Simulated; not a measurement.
# Li15Pd4: structure and electronic properties, part 2 of 3

This session takes Li15Pd4 and sets out to find the equilibrium cell and compute bands, density of states and charges.

DFT PBEsol, scalar-relativistic, plane waves, PAW. Earlier steps stand in the parts before.

### 3 Relaxing cell and atoms

Input file input.yaml:

```yaml
crystal:
  lattice:
    - [-5.2793235167, 5.2793235167, 5.2793235167]
    - [5.2793235167, -5.2793235167, 5.2793235167]
    - [5.2793235167, 5.2793235167, -5.2793235167]
  atoms:
    - { symbol: Li, position: [0.75, 0.375, 0.625] }
    - { symbol: Li, position: [0.25, 0.125, 0.875] }
    - { symbol: Li, position: [0.375, 0.625, 0.75] }
    - { symbol: Li, position: [0.125, 0.875, 0.25] }
    - { symbol: Li, position: [0.875, 0.25, 0.125] }
    - { symbol: Li, position: [0.625, 0.75, 0.375] }
    - { symbol: Li, position: [0.61591006, 0.3407184, 0.03580832] }
    - { symbol: Li, position: [0.88408994, 0.91989826, 0.72480834] }
    - { symbol: Li, position: [0.69508992, 0.1592816, 0.77519166] }
    - { symbol: Li, position: [0.80491008, 0.58010174, 0.46419168] }
    - { symbol: Li, position: [0.38408994, 0.22480834, 0.41989826] }
    - { symbol: Li, position: [0.11591006, 0.53580832, 0.8407184] }
    - { symbol: Li, position: [0.30491008, 0.96419168, 0.08010174] }
    - { symbol: Li, position: [0.19508992, 0.27519166, 0.6592816] }
    - { symbol: Li, position: [0.91989826, 0.72480834, 0.88408994] }
    - { symbol: Li, position: [0.3407184, 0.03580832, 0.61591006] }
    - { symbol: Li, position: [0.58010174, 0.46419168, 0.80491008] }
    - { symbol: Li, position: [0.1592816, 0.77519166, 0.69508992] }
    - { symbol: Li, position: [0.53580832, 0.8407184, 0.11591006] }
    - { symbol: Li, position: [0.22480834, 0.41989826, 0.38408994] }
    - { symbol: Li, position: [0.27519166, 0.6592816, 0.19508992] }
    - { symbol: Li, position: [0.96419168, 0.08010174, 0.30491008] }
    - { symbol: Li, position: [0.46419168, 0.80491008, 0.58010174] }
    - { symbol: Li, position: [0.77519166, 0.69508992, 0.1592816] }
    - { symbol: Li, position: [0.72480834, 0.88408994, 0.91989826] }
    - { symbol: Li, position: [0.03580832, 0.61591006, 0.3407184] }
    - { symbol: Li, position: [0.08010174, 0.30491008, 0.96419168] }
    - { symbol: Li, position: [0.6592816, 0.19508992, 0.27519166] }
    - { symbol: Li, position: [0.41989826, 0.38408994, 0.22480834] }
    - { symbol: Li, position: [0.8407184, 0.11591006, 0.53580832] }
    - { symbol: Pd, position: [0.91160602, 0.5, 0.0] }
    - { symbol: Pd, position: [0.58839398, 0.58839398, 0.58839398] }
    - { symbol: Pd, position: [0.5, 0.0, 0.91160602] }
    - { symbol: Pd, position: [0.0, 0.91160602, 0.5] }
    - { symbol: Pd, position: [0.08839398, 0.08839398, 0.08839398] }
    - { symbol: Pd, position: [0.41160602, 0.5, 0.0] }
    - { symbol: Pd, position: [0.5, 0.0, 0.41160602] }
    - { symbol: Pd, position: [0.0, 0.41160602, 0.5] }
basis:
  ecutwfc: 420
kpoints:
  mp_grid: { grid: [6, 6, 6] }
hamiltonian:
  xc: pbesol
scf:
  occupations: { method: gaussian, width: 0.1 }
output:
  forces: true
  stress: true
  eigenvalues: true
  write_density: true
  write_potential: true
  elf: true
  volumetric_format: npy
relax:
  adjacent_minimum: "off"
  f_tol: 0.005
  max_steps: 80
  cell: { stress_tol: 0.05 }
```

Launch:

```sh
dft run input.yaml --threads 8 --pin off --max-ram 22528MiB --backend cpu --events-out ev --progress --plain --runs-dir out
```

Output:

```text
Warning: RAYON_NUM_THREADS=8 ignored (pool sized by the plan → 8); use --threads N
Engine: dft, x86_64-unknown-linux-gnu
Pseudopotentials: kind: paw
Pseudopotential: Li, paw, valence charge 3, recommended cutoff 420 eV (normal), Li.paw
Pseudopotential: Pd, paw, valence charge 18, recommended cutoff 420 eV (normal), Pd.paw
Functional definition: PBEsol
  exchange = pbesol_x
  correlation = pbesol_c
Crystal: 38 atoms, lattice volume = 588.566 Å³
Basis set: ecut = 420 eV, 11489 PW (Γ), exchange–correlation on 128×128×128 points (8 copies of the dense FFT grid, shifted against one another)
Bands: 155, of which v1, the nominal top of the filled ones, is band 117 counted from 1 (116 counted from 0)
Symmetry: 24 space group operations
Space group: I-43d (ITA 220), of the structure as read, at distance tolerance 8.4e-5 Å
k-points: 16 of 216 (time reversal used)
Non-local potential: Li, projectors of the file, l = 0: 3, l = 1: 2, l = 2: 1
Non-local potential: Pd, projectors of the file, l = 0: 2, l = 1: 2, l = 2: 2, l = 3: 1
PAW form: soft (Blöchl's): semilocal exchange-correlation on the pseudo side does not see the compensation charge
PAW frozen core: Pd, regenerated for the run's functional, and the local potential with it (the file was generated under x = pbe(κ = 0.804, μ = 0.2195149727645171), c = pbe(β = 0.06672455060314922))
PAW one-centre angular grid: Li, 110 points (default); XC on 64 Gauss nodes
PAW one-centre angular grid: Pd, 590 points (default); XC on 64 Gauss nodes
Initial density: superposition of atomic densities (neutral atoms: chi_scale 0, normalization atom), corrected by the library's trained network
Initial wavefunctions: pseudopotential atomic-orbital guess
Functional: x = pbesol(κ = 0.804, μ = 0.12345679012345678), c = pbesol(β = 0.046)
SCF iter   1: F=—  HF=-61351.626334 eV  |F-HF|=—  |Δ(HF+E_count)|=         —  Δρ=3.28e-3  dr2=5.49e-2  ethr=1.77e-3  ⟨swp⟩=7.2  Hψ=10669  notcnv=0  defer=170
preconditioner: auto → Kerker (q_TF=auto, 2.340 Å⁻¹)  [metal: Δε(μ)=0.007 eV  Ē_g=5.550 eV  σ=0.100 eV  W_gap=0.04  n_scr=134 (ndim 8)  ℏωp=16.1 eV  f_vac=0.000  D(μ)=10.10/eV (n_scr^D=54)]
SCF iter   2: F=—  HF=-61351.605808 eV  |F-HF|=—  |Δ(HF+E_count)|=   2.05e-2  Δρ=1.18e-3  dr2=6.52e-3  ethr=2.35e-5  ⟨swp⟩=2.7  Hψ=4624  notcnv=0  defer=180
SCF iter   3: F=—  HF=-61351.602535 eV  |F-HF|=—  |Δ(HF+E_count)|=   3.27e-3  Δρ=2.53e-4  dr2=5.15e-4  ethr=2.79e-6  ⟨swp⟩=2.0  Hψ=3364  notcnv=0  defer=180
SCF iter   4: F=—  HF=-61351.602526 eV  |F-HF|=—  |Δ(HF+E_count)|=   9.79e-6  Δρ=9.34e-5  dr2=1.23e-4  ethr=2.20e-7  ⟨swp⟩=2.0  Hψ=2109  notcnv=0  defer=180
SCF iter   5: F=—  HF=-61351.602484 eV  |F-HF|=—  |Δ(HF+E_count)|=   4.17e-5  Δρ=2.23e-5  dr2=4.24e-6  ethr=5.25e-8  ⟨swp⟩=2.0  Hψ=2910  notcnv=0  defer=180
SCF iter   6: F=—  HF=-61351.601818 eV  |F-HF|=—  |Δ(HF+E_count)|=   6.66e-4  Δρ=4.06e-6  dr2=1.27e-7  ethr=1.81e-9  ⟨swp⟩=2.0  Hψ=2915  notcnv=0  defer=180
SCF iter   7: F=-61351.601818 eV  HF=-61351.601818 eV  |F-HF|=4.37e-11  |Δ(HF+E_count)|=   1.31e-8  Δρ=8.94e-7  dr2=5.41e-9  ethr=4.27e-11  ⟨swp⟩=15.4  Hψ=16004  notcnv=0
SCF 1 converged in 7 iterations: F = -61351.601818 eV  dr2 = 5.41e-9
relax step   1: F+E_penalty+E_count = -61351.60181768 eV  Δ(F+E_penalty+E_count) = +0.000e0 eV  max|allowed force component| = 1.733e-2 eV/Å  Δτ_max = 0.0000 Å  P = -0.302 GPa  Ω = 588.566 Å³  (7 SCF iters, dr2 threshold 1.00e-7 eV, accepted)
[... 13 lines left out ...]
relax step   2: F+E_penalty+E_count = -61351.60920310 eV  Δ(F+E_penalty+E_count) = -7.385e-3 eV  max|allowed force component| = 5.514e-3 eV/Å  Δτ_max = 0.0131 Å  P = +0.102 GPa  Ω = 580.445 Å³  energy of the carried Pulay correction = +6.006e-4 eV  (6 SCF iters, dr2 threshold 2.28e-7 eV, accepted)
[... 11 lines left out ...]
relax step   3: F+E_penalty+E_count = -61351.60993588 eV  Δ(F+E_penalty+E_count) = -7.328e-4 eV  max|allowed force component| = 7.101e-4 eV/Å  Δτ_max = 0.0032 Å  P = +0.002 GPa  Ω = 582.327 Å³  energy of the carried Pulay correction = +4.606e-4 eV  (7 SCF iters, dr2 threshold 2.61e-8 eV, accepted)
[... 16 lines left out ...]
relax step   4: F+E_penalty+E_count = -61351.60945897 eV  Δ(F+E_penalty+E_count) = +4.769e-4 eV  max|allowed force component| = 7.141e-4 eV/Å  Δτ_max = 0.0000 Å  P = +0.003 GPa  Ω = 582.327 Å³  stress off target by 3.10e-3 GPa  SCF on the basis re-selected at this cell (its energy is not comparable with the rows above)  (8 SCF iters)
basis re-selected at this cell: Δ(F+E_penalty+E_count) = +4.769e-4 eV, ΔP = +0.001 GPa vs the last step (what re-selecting the basis moved, of the pressure what is left beyond the Pulay correction that the steps carried, after the strain that the cell walked since its last selection, with what the two solves' SCF thresholds leave and, on support functions, any second-order correction that the steps lacked; it is no measure of the basis error at this ecutwfc). This SCF's stress stands 3.10e-3 GPa from its target on what of the cell is left free (relax.cell.stress_tol is 5.00e-2 GPa) and its largest allowed force component is 7.14e-4 eV/Å (relax.f_tol is 5.00e-3 eV/Å): within both
SCF converged after 8 iterations
Free energy (F): -61351.609459 eV
Harris-Foulkes:  -61351.609459 eV  (|F-HF|=0.00e0)
Internal energy: -61351.559423 eV  (E = F + TS)
E sigma→0 (E₀):  -61351.584441 eV
Entropy (-TS):   -0.050036 eV (-1.317 meV/atom)
Fermi energy:    5.433851 eV
--- Per-component energies (eV) ---
  E_band       = -5429.400621
  E_kinetic    = 4796.706751
  E_local      = -29236.714050  (includes V_loc(G=0)·N_el)
  E_nonlocal   = 758.878066
  E_hartree    = 11676.250411
  E_xc         = -1654.822220
  E_vxc        = -2095.352919  (∫ρ·V_xc dr)
  E_paw        = -30076.068138  (= ΣΔE_a)
  E_vpaw       = -3005.421357  (= ΣTr[D̂ρ^β])
  E_aug_tail   = 0.002077  (compensation charges beyond the density's cutoff)
  E_ewald      = -17618.212512
  E_core_change = 2.420193  (= ΣΔE_core)
  E_smearing   = -0.050036  (= −TS)
  E_closure    = 0.000000  (closes the sum)
  Σ components = -61351.609459   (vs F -61351.609459, Δ=0.00e0)
--- Forces (eV/Å), atoms counted from 1 ---
  atom   1  Li     0.00000000     0.00000000     0.00000000
  atom   2  Li     0.00000000    -0.00000000     0.00000000
  atom   3  Li     0.00000000    -0.00000000    -0.00000000
  atom   4  Li    -0.00000000     0.00000000     0.00000000
  atom   5  Li    -0.00000000     0.00000000     0.00000000
  atom   6  Li     0.00000000     0.00000000    -0.00000000
  atom   7  Li     0.00071406    -0.00062705     0.00067035
  atom   8  Li     0.00071406     0.00062705    -0.00067035
  atom   9  Li    -0.00071406    -0.00062705    -0.00067035
  atom  10  Li    -0.00071406     0.00062705     0.00067035
  atom  11  Li     0.00071406    -0.00067035     0.00062705
  atom  12  Li     0.00071406     0.00067035    -0.00062705
  atom  13  Li    -0.00071406     0.00067035     0.00062705
  atom  14  Li    -0.00071406    -0.00067035    -0.00062705
  atom  15  Li     0.00062705    -0.00067035     0.00071406
  atom  16  Li    -0.00062705     0.00067035     0.00071406
  atom  17  Li     0.00062705     0.00067035    -0.00071406
  atom  18  Li    -0.00062705    -0.00067035    -0.00071406
  atom  19  Li     0.00067035    -0.00062705     0.00071406
  atom  20  Li    -0.00067035     0.00062705     0.00071406
  atom  21  Li    -0.00067035    -0.00062705    -0.00071406
  atom  22  Li     0.00067035     0.00062705    -0.00071406
  atom  23  Li     0.00067035    -0.00071406     0.00062705
  atom  24  Li    -0.00067035    -0.00071406    -0.00062705
  atom  25  Li    -0.00067035     0.00071406     0.00062705
  atom  26  Li     0.00067035     0.00071406    -0.00062705
  atom  27  Li     0.00062705    -0.00071406     0.00067035
  atom  28  Li    -0.00062705    -0.00071406    -0.00067035
  atom  29  Li     0.00062705     0.00071406    -0.00067035
  atom  30  Li    -0.00062705     0.00071406     0.00067035
  atom  31  Pd     0.00019470    -0.00019470    -0.00019470
  atom  32  Pd     0.00019470     0.00019470     0.00019470
  atom  33  Pd    -0.00019470    -0.00019470     0.00019470
  atom  34  Pd    -0.00019470     0.00019470    -0.00019470
  atom  35  Pd     0.00019470     0.00019470     0.00019470
  atom  36  Pd     0.00019470    -0.00019470    -0.00019470
  atom  37  Pd    -0.00019470    -0.00019470     0.00019470
  atom  38  Pd    -0.00019470     0.00019470    -0.00019470
  max |Σ_I F_I| component: 2.27e-17 eV/Å
--- Stress (GPa, compression-positive) ---
        0.003100      -0.000000       0.000000
        0.000000       0.003100       0.000000
       -0.000000       0.000000       0.003100
  P = ⅓ Tr σ = 0.0031 GPa (0.031 kbar)
--- Band table (eV; the first three rows and the last of 16) ---
  k-point 0: bands = ["-78.4404", "-78.4404", "-78.4404", "-78.4404", "-78.4404", "-78.4404", "-78.4404", "-78.4404", "-44.2068", "-44.2068", "-44.2067", "-44.2067", "-44.2067", "-44.2062", "-44.2062", "-44.2061", "-44.2061", "-44.2061", "-44.2061", "-44.2061", "-44.2061", "-44.2059", "-44.2059", "-44.2059", "-44.2055", "-44.2052", "-44.2052", "-44.2052", "-44.2047", "-44.2047", "-44.2047", "-44.2047", "-39.8946", "-39.8806", "-39.8806", "-39.8806", "-39.8787", "-39.8787", "-39.8563", "-39.8563", "-39.8563", "-39.8557", "-39.8533", "-39.8533", "-39.8533", "-39.8501", "-39.8412", "-39.8412", "-39.8370", "-39.8370", "-39.8370", "-39.8346", "-39.8346", "-39.8346", "-39.8326", "-39.8326", "-39.8297", "-39.8297", "-39.8297", "-39.8288", "-39.8288", "-39.8288", "0.8855", "2.1388", "2.1388", "2.1388", "2.2251", "2.2251", "2.2251", "2.5548", "2.5548", "2.6049", "2.6770", "2.6770", "2.7253", "2.7253", "2.7253", "2.7552", "2.8269", "2.8269", "2.8269", "2.9141", "2.9141", "2.9141", "2.9172", "2.9172", "2.9787", "2.9787", "2.9787", "2.9833", "2.9833", "2.9833", "3.0673", "3.0673", "3.1154", "3.1154", "3.1154", "3.1797", "3.1797", "3.1797", "3.1922", "3.1922", "3.1922", "3.2928", "3.4309", "3.4309", "3.4309", "3.4861", "3.4861", "3.4861", "3.8087", "3.8087", "3.9643", "3.9643", "3.9643", "4.6286", "5.6837", "5.6837", "5.6837", "6.3539", "6.3539", "6.8041", "6.8041", "6.8041", "6.8083", "6.8784", "6.8784", "6.8784", "6.9558", "6.9558", "7.1491", "7.1491", "7.1491", "8.3935", "8.3935", "8.3935", "9.1093", "9.1093", "9.1093", "9.7824", "9.7824", "9.8133", "9.8133", "9.8133", "10.1444", "10.4636", "10.9969", "10.9969", "10.9969", "11.0170", "11.0170", "11.0170", "11.1557", "11.1557", "11.7102"]
[... 3 lines left out ...]
--- Relaxed structure (3 steps of the walk, 3 accepted, 1 SCFs on fresh bases) ---
  F+E_penalty+E_count = -61351.60945897 eV   max|allowed force component| = 7.141e-4 eV/Å   (the final SCF, on the basis selected at the relaxed cell)
  cell:  # Å, volume = 582.3271 Å³
    - [-5.2606047029643666, 5.2606047029643666, 5.2606047029643666]
    - [5.2606047029643666, -5.2606047029643666, 5.2606047029643666]
    - [5.2606047029643666, 5.2606047029643666, -5.2606047029643666]
  atoms:
    - { symbol: Li, position: [0.75, 0.37500000000000006, 0.625] }
    - { symbol: Li, position: [0.25, 0.12500000000000003, 0.875] }
    - { symbol: Li, position: [0.375, 0.625, 0.75] }
    - { symbol: Li, position: [0.12500000000000003, 0.875, 0.25] }
    - { symbol: Li, position: [0.875, 0.25, 0.12500000000000003] }
    - { symbol: Li, position: [0.625, 0.75, 0.375] }
    - { symbol: Li, position: [0.6171931755381815, 0.34197646899462475, 0.03704168907768933] }
    - { symbol: Li, position: [0.8828068244618186, 0.9198485135395079, 0.7247832934564435] }
    - { symbol: Li, position: [0.6950652200830646, 0.15802353100537522, 0.7752167065435567] }
    - { symbol: Li, position: [0.8049347799169355, 0.5801514864604922, 0.46295831092231077] }
    - { symbol: Li, position: [0.3828068244618186, 0.22478329345644338, 0.4198485135395079] }
    - { symbol: Li, position: [0.11719317553818143, 0.5370416890776895, 0.8419764689946247] }
    - { symbol: Li, position: [0.30493477991693535, 0.9629583109223105, 0.08015148646049203] }
    - { symbol: Li, position: [0.19506522008306454, 0.27521670654355657, 0.6580235310053753] }
    - { symbol: Li, position: [0.9198485135395079, 0.7247832934564435, 0.8828068244618186] }
    - { symbol: Li, position: [0.34197646899462475, 0.03704168907768933, 0.6171931755381815] }
    - { symbol: Li, position: [0.5801514864604922, 0.46295831092231077, 0.8049347799169355] }
    - { symbol: Li, position: [0.1580235310053752, 0.7752167065435567, 0.6950652200830646] }
    - { symbol: Li, position: [0.5370416890776895, 0.8419764689946247, 0.11719317553818143] }
    - { symbol: Li, position: [0.22478329345644338, 0.4198485135395079, 0.3828068244618186] }
    - { symbol: Li, position: [0.27521670654355657, 0.6580235310053753, 0.19506522008306457] }
    - { symbol: Li, position: [0.9629583109223105, 0.08015148646049214, 0.3049347799169354] }
    - { symbol: Li, position: [0.46295831092231077, 0.8049347799169355, 0.5801514864604922] }
    - { symbol: Li, position: [0.7752167065435567, 0.6950652200830645, 0.15802353100537522] }
    - { symbol: Li, position: [0.7247832934564437, 0.8828068244618186, 0.9198485135395079] }
    - { symbol: Li, position: [0.037041689077689385, 0.6171931755381815, 0.3419764689946248] }
    - { symbol: Li, position: [0.08015148646049203, 0.30493477991693546, 0.9629583109223107] }
    - { symbol: Li, position: [0.6580235310053753, 0.1950652200830646, 0.2752167065435566] }
    - { symbol: Li, position: [0.4198485135395079, 0.3828068244618186, 0.22478329345644338] }
    - { symbol: Li, position: [0.8419764689946247, 0.1171931755381814, 0.5370416890776895] }
    - { symbol: Pd, position: [0.9115738314059075, 0.5000000000000001, 0.0] }
    - { symbol: Pd, position: [0.5884261685940927, 0.5884261685940927, 0.5884261685940927] }
    - { symbol: Pd, position: [0.5000000000000001, 0.0, 0.9115738314059075] }
    - { symbol: Pd, position: [0.0, 0.9115738314059075, 0.5000000000000001] }
    - { symbol: Pd, position: [0.08842616859409262, 0.08842616859409262, 0.08842616859409262] }
    - { symbol: Pd, position: [0.4115738314059074, 0.5, 0.0] }
    - { symbol: Pd, position: [0.5, 0.0, 0.4115738314059074] }
    - { symbol: Pd, position: [0.0, 0.4115738314059074, 0.5] }
```

It took 71 s on 8 threads of Intel Xeon Platinum 8488C (Sapphire Rapids), shared host; peak memory 3.9 GiB.

The steps of the relaxation:

```
step  E - E(step 1) (eV/cell)  largest force component (eV/Å)  pressure (GPa)  volume (Å³)
   1                   0.0000                          0.0173           -0.30       588.57
   2                  -0.0074                          0.0055            0.10       580.44
   3                  -0.0081                          0.0007            0.00       582.33
   4                  -0.0076                          0.0007            0.00       582.33
```

Step 1 is the start. Step 4 repeats the geometry before it on a plane-wave basis chosen anew for that cell, so its energy need not be comparable with the rows above.

|  | before | after | change |
| --- | --- | --- | --- |
| a (Å) | 9.144 | 9.112 | -0.4 % |
| b (Å) | 9.144 | 9.112 | -0.4 % |
| c (Å) | 9.144 | 9.112 | -0.4 % |
| volume (Å³/atom) | 15.49 | 15.32 | -1.1 % |
| shortest distance (Å) | 2.599 | 2.598 | -0.1 % |
| space group (0.01 Å) | I-43d | I-43d | same |

Forces and stress were held to the start's 24 operations: a distortion of lower symmetry was not tested.

Density in a lattice plane of the grid's cell (edges 9.11 and 9.11 Å, at 0.080 of the third edge), which holds Li and Pd.

Ten even steps from ' ' (0.05 e/Å³) to '@' (13.05 e/Å³):
```
                        ::==::                  
                        ..::                    
          ::..                                  
                                                
                                                
                                                
                ..::                            
                ..                              
                                        ::      
                          ::..        ..::      
                        ::==::                  
                        ..::                    
..                                            ..
::                                          ..**
                                              ..
                                                
  ..====..                                      
..**@@%%::                                      
::##%%==                                        
  ::..                    ::..                  
```
Columns run along the first of these edges and rows up along the second, over one cell in 24 and 20 even steps from the bottom left corner. Atoms in the plane (fractional): Li at (0.96, 0.30), Pd at (0.09, 0.09).

ELF in the same plane.

Ten even steps from '0' (0.03) to '9' (0.97):
```
222221002323554323333432
333201401323443233344443
333018701322222322234433
232002002333332000024322
343200122112330020034332
433333310100210000144434
332233206920331012432124
322233105402333334200003
322233200023222223037303
333334323332344321079103
333444434323554322000023
002343322323443233101210
700333212322222333333007
801333222333332222341079
013233333333320002331034
222322331012200013442001
245542320002321234443333
453442210013333333333432
444532321233222223322332
344323323322344323323322
```
Columns run along the first of these edges and rows up along the second, over one cell in 24 and 20 even steps from the bottom left corner. Atoms in the plane (fractional): Li at (0.96, 0.30), Pd at (0.09, 0.09).

Both are smooth fields of the valence electrons: close to the nuclei they are not physical.

The highest ELF values outside the cores: 0.48 between the atoms, 1.7 Å from Li.

(Continued in part 3 of 3.)
